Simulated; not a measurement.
# CoPd3: one candidate structure, part 2 of 3

Aim: relax CoPd3 from this start, structure listed in a database for this formula (P6_3/mmc, No. 194), and see where it ends.

DFT PBE, scalar-relativistic, plane waves, PAW.

### 3 Relaxing cell and atoms

input.yaml reads:

```yaml
crystal:
  lattice:
    - [5.4929139719, 0.0, 0.0]
    - [-2.746456986, 4.7570030405, 0.0]
    - [0.0, 0.0, 4.465216]
  atoms:
    - { symbol: Co, position: [0.66666667, 0.33333333, 0.25], spin: 2.37 }
    - { symbol: Co, position: [0.33333333, 0.66666667, 0.75], spin: 2.37 }
    - { symbol: Pd, position: [0.339552, 0.169776, 0.75], spin: 0.35 }
    - { symbol: Pd, position: [0.830224, 0.169776, 0.75], spin: 0.35 }
    - { symbol: Pd, position: [0.830224, 0.660448, 0.75], spin: 0.35 }
    - { symbol: Pd, position: [0.660448, 0.830224, 0.25], spin: 0.35 }
    - { symbol: Pd, position: [0.169776, 0.830224, 0.25], spin: 0.35 }
    - { symbol: Pd, position: [0.169776, 0.339552, 0.25], spin: 0.35 }
basis:
  ecutwfc: 420
kpoints:
  mp_grid: { grid: [12, 12, 8] }
hamiltonian:
  xc: pbe
scf:
  occupations: { method: gaussian, width: 0.1 }
output:
  forces: true
  stress: true
  eigenvalues: true
  populations: true
magnetization:
  spin_polarized: true
relax:
  adjacent_minimum: "off"
  f_tol: 0.01
  max_steps: 80
  cell: { stress_tol: 0.05 }
```

On the command line:

```
dft run input.yaml --threads 1 --pin off --max-ram 2560MiB --backend cpu --events-out ev --progress --plain --runs-dir out
```

The log of the run:

```text
Warning: RAYON_NUM_THREADS=1 ignored (pool sized by the plan → 1); use --threads N
Engine: dft, x86_64-unknown-linux-gnu
Pseudopotentials: kind: paw
Pseudopotential: Co, paw, valence charge 17, recommended cutoff 420 eV (normal), Co.paw
Pseudopotential: Pd, paw, valence charge 18, recommended cutoff 420 eV (normal), Pd.paw
Functional definition: PBE
  parameter kappa = 0.804
  parameter beta = 0.06672455060314922
  exchange = pbe_x(kappa = kappa, mu = beta*pi^2/3)
  correlation = pbe_c(beta = beta)
Crystal: 8 atoms, lattice volume = 116.675 Å³
Basis set: ecut = 420 eV, 2301 PW (Γ), exchange–correlation on 80×80×60 points (8 copies of the dense FFT grid, shifted against one another)
Bands: 90, of which v1, the nominal top of the filled ones, is band 71 counted from 1 (70 counted from 0)
Symmetry: 24 space group operations
Space group: P63/mmc (ITA 194), of the structure as read, at distance tolerance 4.9e-5 Å
Magnetic group: BNS 194.263 (UNI 1493), of the structure as read, at distance tolerance 4.9e-5 Å
k-points: 95 of 1152
Non-local potential: Co, projectors of the file, l = 0: 3, l = 1: 2, l = 2: 3, l = 3: 1
Non-local potential: Pd, projectors of the file, l = 0: 2, l = 1: 2, l = 2: 2, l = 3: 1
PAW form: soft (Blöchl's): semilocal exchange-correlation on the pseudo side does not see the compensation charge
PAW one-centre angular grid: Co, 590 points (default); XC on 64 Gauss nodes
PAW one-centre angular grid: Pd, 590 points (default); XC on 64 Gauss nodes
Initial density: superposition of atomic densities (chi_scale 0.1, normalization cell)
Starting moments: Σ|m| = 6.84 μB on 8 of 8 sites
Initial wavefunctions: pseudopotential atomic-orbital guess
Functional: x = pbe(κ = 0.804, μ = 0.2195149727645171), c = pbe(β = 0.06672455060314922)
SCF iter   1: F=—  HF=-52095.354777 eV  |F-HF|=—  |Δ(HF+E_count)|=         —  Δρ=1.19e-1 (↑9.35e-2 ↓1.19e-1)  dr2=6.88e1  dr2_m=4.65e-1  M=5.923 μB ∫|m|=6.101 μB  β_m=0.30  ethr=3.10e-3  ⟨swp⟩=5.5  Hψ=62151  notcnv=0  defer=227
Mixer restart at iter 1: flushing history
preconditioner: auto → Kerker (q_TF=auto, 2.819 Å⁻¹)  [metal: Δε(μ)=0.000 eV  Ē_g=8.489 eV  σ=0.100 eV  W_gap=0.00  n_scr=46 (ndim 8)  ℏωp=30.4 eV  f_vac=0.000  D(μ)=15.14/eV (n_scr^D=228)]
spin=Collinear: Kerker preconditioning applied to the charge; magnetization (m = ρ↑ − ρ↓) channel mixes plain (no charge-response kernel on spin).
SCF iter   2: F=—  HF=-52091.251490 eV  |F-HF|=—  |Δ(HF+E_count)|=    4.10e0  Δρ=5.33e-2 (↑4.00e-2 ↓5.33e-2)  dr2=1.51e1  dr2_m=8.17e-2  M=6.335 μB ∫|m|=6.619 μB  β_m=0.40  ethr=3.10e-3  ⟨swp⟩=2.9  Hψ=31259  notcnv=0  defer=1814
SCF iter   3: F=—  HF=-52089.164574 eV  |F-HF|=—  |Δ(HF+E_count)|=    2.09e0  Δρ=1.85e-2 (↑1.54e-2 ↓1.85e-2)  dr2=1.88e0  dr2_m=9.58e-3  M=6.220 μB ∫|m|=6.630 μB  β_m=0.44  ethr=3.10e-3  ⟨swp⟩=2.0  Hψ=28070  notcnv=0  defer=1858
SCF iter   4: F=—  HF=-52089.010266 eV  |F-HF|=—  |Δ(HF+E_count)|=   1.54e-1  Δρ=1.32e-2 (↑9.20e-3 ↓1.32e-2)  dr2=3.22e-1  dr2_m=1.66e-2  M=6.142 μB ∫|m|=6.620 μB  β_m=0.63  ethr=1.32e-3  ⟨swp⟩=2.0  Hψ=19816  notcnv=0  defer=1868
SCF iter   5: F=—  HF=-52088.979136 eV  |F-HF|=—  |Δ(HF+E_count)|=   3.11e-2  Δρ=1.28e-2 (↑2.10e-3 ↓1.28e-2)  dr2=1.70e-1  dr2_m=3.48e-2  M=6.112 μB ∫|m|=6.647 μB  β_m=0.82  ethr=2.27e-4  ⟨swp⟩=2.5  Hψ=31448  notcnv=0  defer=1868
SCF iter   6: F=—  HF=-52089.045482 eV  |F-HF|=—  |Δ(HF+E_count)|=         —  Δρ=7.47e-3 (↑2.06e-3 ↓7.47e-3)  dr2=4.92e-2  dr2_m=2.30e-2  M=6.218 μB ∫|m|=6.762 μB  β_m=0.82  ethr=1.19e-4  ⟨swp⟩=2.0  Hψ=32646  notcnv=0  defer=1870
Mixer restart at iter 6: flushing history
SCF iter   7: F=—  HF=-52089.042906 eV  |F-HF|=—  |Δ(HF+E_count)|=   2.58e-3  Δρ=6.58e-3 (↑4.52e-3 ↓6.58e-3)  dr2=7.01e-2  dr2_m=1.65e-3  M=6.183 μB ∫|m|=6.727 μB  β_m=0.65  ethr=3.46e-5  ⟨swp⟩=2.0  Hψ=34485  notcnv=0  defer=1878
SCF iter   8: F=—  HF=-52089.040785 eV  |F-HF|=—  |Δ(HF+E_count)|=   2.12e-3  Δρ=9.10e-4 (↑3.46e-4 ↓9.10e-4)  dr2=1.29e-3  dr2_m=2.35e-4  M=6.199 μB ∫|m|=6.746 μB  β_m=0.67  ethr=3.46e-5  ⟨swp⟩=2.0  Hψ=32548  notcnv=0  defer=1870
SCF iter   9: F=—  HF=-52089.040871 eV  |F-HF|=—  |Δ(HF+E_count)|=   8.59e-5  Δρ=1.64e-3 (↑4.94e-4 ↓1.64e-3)  dr2=3.36e-3  dr2_m=3.97e-4  M=6.188 μB ∫|m|=6.735 μB  β_m=0.67  ethr=9.06e-7  ⟨swp⟩=2.0  Hψ=30925  notcnv=0  defer=1870
SCF iter  10: F=—  HF=-52089.041148 eV  |F-HF|=—  |Δ(HF+E_count)|=   2.77e-4  Δρ=1.67e-4 (↑1.02e-4 ↓1.67e-4)  dr2=2.74e-5  dr2_m=1.10e-5  M=6.188 μB ∫|m|=6.736 μB  β_m=0.76  ethr=9.06e-7  ⟨swp⟩=2.0  Hψ=30671  notcnv=0  defer=1870
SCF iter  11: F=—  HF=-52089.041159 eV  |F-HF|=—  |Δ(HF+E_count)|=   1.09e-5  Δρ=1.97e-4 (↑3.64e-5 ↓1.97e-4)  dr2=2.44e-5  dr2_m=1.08e-5  M=6.189 μB ∫|m|=6.737 μB  β_m=0.88  ethr=1.93e-8  ⟨swp⟩=2.0  Hψ=31079  notcnv=0  defer=1870
SCF iter  12: F=—  HF=-52089.041176 eV  |F-HF|=—  |Δ(HF+E_count)|=   1.67e-5  Δρ=6.41e-5 (↑2.01e-5 ↓6.41e-5)  dr2=6.85e-6  dr2_m=6.13e-7  M=6.189 μB ∫|m|=6.737 μB  β_m=0.94  ethr=1.72e-8  ⟨swp⟩=2.0  Hψ=30466  notcnv=0  defer=1870
SCF iter  13: F=—  HF=-52089.041176 eV  |F-HF|=—  |Δ(HF+E_count)|=   3.23e-7  Δρ=8.36e-6 (↑3.13e-6 ↓8.36e-6)  dr2=7.46e-8  dr2_m=2.61e-8  M=6.188 μB ∫|m|=6.737 μB  β_m=0.97  ethr=4.82e-9  ⟨swp⟩=2.0  Hψ=19840  notcnv=0  defer=1870
SCF iter  14: F=—  HF=-52089.041176 eV  |F-HF|=—  |Δ(HF+E_count)|=   2.33e-8  Δρ=4.20e-6 (↑8.77e-7 ↓4.20e-6)  dr2=2.25e-8  dr2_m=5.10e-9  M=6.188 μB ∫|m|=6.737 μB  β_m=0.99  ethr=5.26e-11  ⟨swp⟩=2.0  Hψ=22359  notcnv=0  defer=1870
SCF iter  15: F=-52089.041176 eV  HF=-52089.041176 eV  |F-HF|=9.31e-10  |Δ(HF+E_count)|=   1.41e-9  Δρ=8.47e-7 (↑2.24e-7 ↓8.47e-7)  dr2=1.19e-9  dr2_m=1.16e-10  M=6.188 μB ∫|m|=6.737 μB  ethr=1.58e-11  ⟨swp⟩=9.0  Hψ=69501  notcnv=0
SCF 1 converged in 15 iterations: F = -52089.041176 eV  dr2 = 1.19e-9
relax step   1: F+E_penalty+E_count = -52089.04117625 eV  Δ(F+E_penalty+E_count) = +0.000e0 eV  max|allowed force component| = 2.452e-2 eV/Å  Δτ_max = 0.0000 Å  P = -1.206 GPa  Ω = 116.675 Å³  (15 SCF iters, dr2 threshold 1.00e-7 eV, accepted)
[... 18 lines left out ...]
relax step   2: F+E_penalty+E_count = -52089.04416501 eV  Δ(F+E_penalty+E_count) = -2.989e-3 eV  max|allowed force component| = 6.388e-3 eV/Å  Δτ_max = 0.0004 Å  P = +0.679 GPa  Ω = 115.377 Å³  energy of the carried Pulay correction = +6.956e-4 eV  (9 SCF iters, dr2 threshold 8.00e-7 eV, accepted)
[... 12 lines left out ...]
relax step   3: F+E_penalty+E_count = -52089.04488997 eV  Δ(F+E_penalty+E_count) = -7.250e-4 eV  max|allowed force component| = 6.803e-4 eV/Å  Δτ_max = 0.0004 Å  P = -0.010 GPa  Ω = 115.843 Å³  energy of the carried Pulay correction = +4.452e-4 eV  (8 SCF iters, dr2 threshold 8.00e-7 eV, accepted)
[... 13 lines left out ...]
relax step   4: F+E_penalty+E_count = -52089.04443194 eV  Δ(F+E_penalty+E_count) = +4.580e-4 eV  max|allowed force component| = 6.604e-4 eV/Å  Δτ_max = 0.0000 Å  P = -0.006 GPa  Ω = 115.843 Å³  stress off target by 1.03e-2 GPa  SCF on the basis re-selected at this cell (its energy is not comparable with the rows above)  (9 SCF iters)
basis re-selected at this cell: Δ(F+E_penalty+E_count) = +4.580e-4 eV, ΔP = +0.004 GPa vs the last step (what re-selecting the basis moved, of the pressure what is left beyond the Pulay correction that the steps carried, after the strain that the cell walked since its last selection, with what the two solves' SCF thresholds leave and, on support functions, any second-order correction that the steps lacked; it is no measure of the basis error at this ecutwfc). This SCF's stress stands 1.03e-2 GPa from its target on what of the cell is left free (relax.cell.stress_tol is 5.00e-2 GPa) and its largest allowed force component is 6.60e-4 eV/Å (relax.f_tol is 1.00e-2 eV/Å): within both
SCF converged after 9 iterations
Magnetization: 6.1795 μB (74.0898 up, 67.9102 down)
Absolute magnetization: 6.7261 μB (∫|ρ↑−ρ↓|, with the PAW one-centre terms)
Spin contamination: 0.1742 ħ² per cell (⟨S²⟩ above its minimum at these occupations)
Per-site moments (μB) at R_I (Å): [(2.169233048452355, 1.1199950480503154), (2.1692330484523543, 1.1199950480503154), (0.3467169308846553, 1.1082932326998682), (0.3467169308846555, 1.1082932326998682), (0.3467169308846554, 1.1082932326998687), (0.3467169308846555, 1.1082932326998682), (0.3467169308846554, 1.1082932326998682), (0.3467169308846551, 1.1082932326998682)]
Free energy (F): -52089.044432 eV
Harris-Foulkes:  -52089.044432 eV  (|F-HF|=3.64e-11)
Internal energy: -52088.989095 eV  (E = F + TS)
E sigma→0 (E₀):  -52089.016764 eV
Entropy (-TS):   -0.055337 eV (-6.917 meV/atom)
Fermi energy:    18.691451 eV
--- Per-component energies (eV) ---
  E_band       = -1452.429875
  E_kinetic    = 3977.635548
  E_local      = -16823.680192  (includes V_loc(G=0)·N_el)
  E_nonlocal   = 2217.815234
  E_hartree    = 6903.639350
  E_xc         = -1326.465251
  E_vxc        = -1675.234499  (∫ρ·V_xc dr)
  E_paw        = -25533.803504  (= ΣΔE_a)
  E_vpaw       = -2956.245728  (= ΣTr[D̂ρ^β])
  E_aug_tail   = 0.001546  (compensation charges beyond the density's cutoff)
  E_ewald      = -21504.131826
  E_smearing   = -0.055337  (= −TS)
  E_closure    = -0.000000  (closes the sum)
  Σ components = -52089.044432   (vs F -52089.044432, Δ=0.00e0)
--- Forces (eV/Å), atoms counted from 1 ---
  atom   1  Co     0.00000000     0.00000000     0.00000000
  atom   2  Co    -0.00000000    -0.00000000     0.00000000
  atom   3  Pd     0.00057195     0.00033021     0.00000000
  atom   4  Pd    -0.00057195     0.00033021     0.00000000
  atom   5  Pd     0.00000000    -0.00066043     0.00000000
  atom   6  Pd    -0.00057195    -0.00033021     0.00000000
  atom   7  Pd     0.00057195    -0.00033021     0.00000000
  atom   8  Pd    -0.00000000     0.00066043     0.00000000
  max |Σ_I F_I| component: 1.11e-17 eV/Å
--- Stress (GPa, compression-positive) ---
       -0.010300      -0.000000       0.000000
       -0.000000      -0.010300       0.000000
        0.000000       0.000000       0.002659
  P = ⅓ Tr σ = -0.0060 GPa (-0.060 kbar)
--- Band table (eV; the first three rows and the last of 190) ---
  k-point 0 ↑: bands = ["-77.8537", "-77.8535", "-65.7324", "-65.6957", "-65.6932", "-65.6932", "-65.6752", "-65.6752", "-41.1342", "-41.1336", "-41.0969", "-41.0969", "-41.0963", "-41.0963", "-31.6359", "-31.5810", "-31.5732", "-31.5165", "-31.5165", "-31.5008", "-31.5008", "-31.4793", "-31.4793", "-31.4077", "-31.3473", "-31.3473", "-31.3098", "-31.3094", "-31.3025", "-31.3025", "-31.2930", "-31.2930", "11.1326", "13.1769", "13.3849", "13.5581", "13.5581", "13.6224", "13.6310", "13.9562", "13.9562", "14.0062", "14.0062", "15.5142", "15.5142", "15.5575", "15.6808", "15.7253", "15.7253", "15.7350", "15.9064", "15.9064", "16.0369", "16.0369", "16.2493", "16.2493", "16.2513", "16.3667", "16.3667", "16.3722", "16.3722", "16.5085", "17.7698", "17.7698", "17.8398", "17.8398", "17.8726", "17.8726", "17.9258", "17.9258", "18.3864", "18.5051", "18.6212", "19.2006", "20.3451", "20.6350", "20.6350", "21.9986", "22.5536", "22.5536", "24.9633", "27.4087", "27.6946", "27.6946", "27.8372", "28.2551", "28.2551", "30.2212", "31.2937", "31.2937"]
[... 3 lines left out ...]
--- Relaxed structure (3 steps of the walk, 3 accepted, 1 SCFs on fresh bases) ---
  F+E_penalty+E_count = -52089.04443194 eV   max|allowed force component| = 6.604e-4 eV/Å   (the final SCF, on the basis selected at the relaxed cell)
  cell:  # Å, volume = 115.8430 Å³
    - [5.478463376667145, 2.879161043335765e-11, 0.0]
    - [-2.7392316883585064, 4.744488457882028, 0.0]
    - [0.0, 0.0, 4.456786096721586]
  atoms:
    - { symbol: Co, position: [0.6666666666666667, 0.3333333333333334, 0.25] }
    - { symbol: Co, position: [0.33333333333333337, 0.6666666666666667, 0.75] }
    - { symbol: Pd, position: [0.33971714469489134, 0.1698585723474457, 0.75] }
    - { symbol: Pd, position: [0.8301414276525543, 0.16985857234744567, 0.75] }
    - { symbol: Pd, position: [0.8301414276525544, 0.6602828553051089, 0.75] }
    - { symbol: Pd, position: [0.6602828553051088, 0.8301414276525544, 0.25] }
    - { symbol: Pd, position: [0.16985857234744575, 0.8301414276525544, 0.25] }
    - { symbol: Pd, position: [0.16985857234744567, 0.33971714469489134, 0.25] }
--- Löwdin populations: 8 sites ---
  site symbol       q [e]    m [muB]
     0     Co     17.1873     2.1576
     1     Co     17.1873     2.1576
     2     Pd     17.3993     0.3551
     3     Pd     17.3993     0.3551
     4     Pd     17.3993     0.3551
     5     Pd     17.3993     0.3551
     6     Pd     17.3993     0.3551
     7     Pd     17.3993     0.3551
  spilling = 0.022742 (of n_electrons = 142.000000)
```

Wall time 6.4 min (1 thread of AMD EPYC 9B14 (Zen 4), shared host); peak memory 1.5 GiB.

Relaxation path:

| step | energy from step 1 (eV/cell) | largest force component (eV/Å) | pressure (GPa) | volume (Å³) |
| --- | --- | --- | --- | --- |
| 1 | 0.0000 | 0.0245 | -1.21 | 116.68 |
| 2 | -0.0030 | 0.0064 | 0.68 | 115.38 |
| 3 | -0.0037 | 0.0007 | -0.01 | 115.84 |
| 4 | -0.0033 | 0.0007 | -0.01 | 115.84 |

Step 1 is the start. Step 4 repeats the geometry before it on a plane-wave basis chosen anew for that cell, so its energy need not be comparable with the rows above.

|  | before | after | change |
| --- | --- | --- | --- |
| a (Å) | 5.493 | 5.478 | -0.3 % |
| b (Å) | 5.493 | 5.478 | -0.3 % |
| c (Å) | 4.465 | 4.457 | -0.2 % |
| volume (Å³/atom) | 14.58 | 14.48 | -0.7 % |
| shortest distance (Å) | 2.695 | 2.687 | -0.3 % |
| space group (0.01 Å) | P6_3/mmc | P6_3/mmc | same |

The run keeps the 24 symmetry operations of the start, so it could not have lowered the symmetry.

Per atom:

```tsv
atom	moment in the atom's sphere (μB)	Löwdin electrons
Co1	2.17	17.19
Co2	2.17	17.19
Pd3	0.35	17.40
Pd4	0.35	17.40
Pd5	0.35	17.40
Pd6	0.35	17.40
Pd7	0.35	17.40
Pd8	0.35	17.40
```

The Löwdin counts miss 3.23 of the 142 electrons, which the atomic orbitals do not span, so they are no charges.

[end of part 2 of 3]
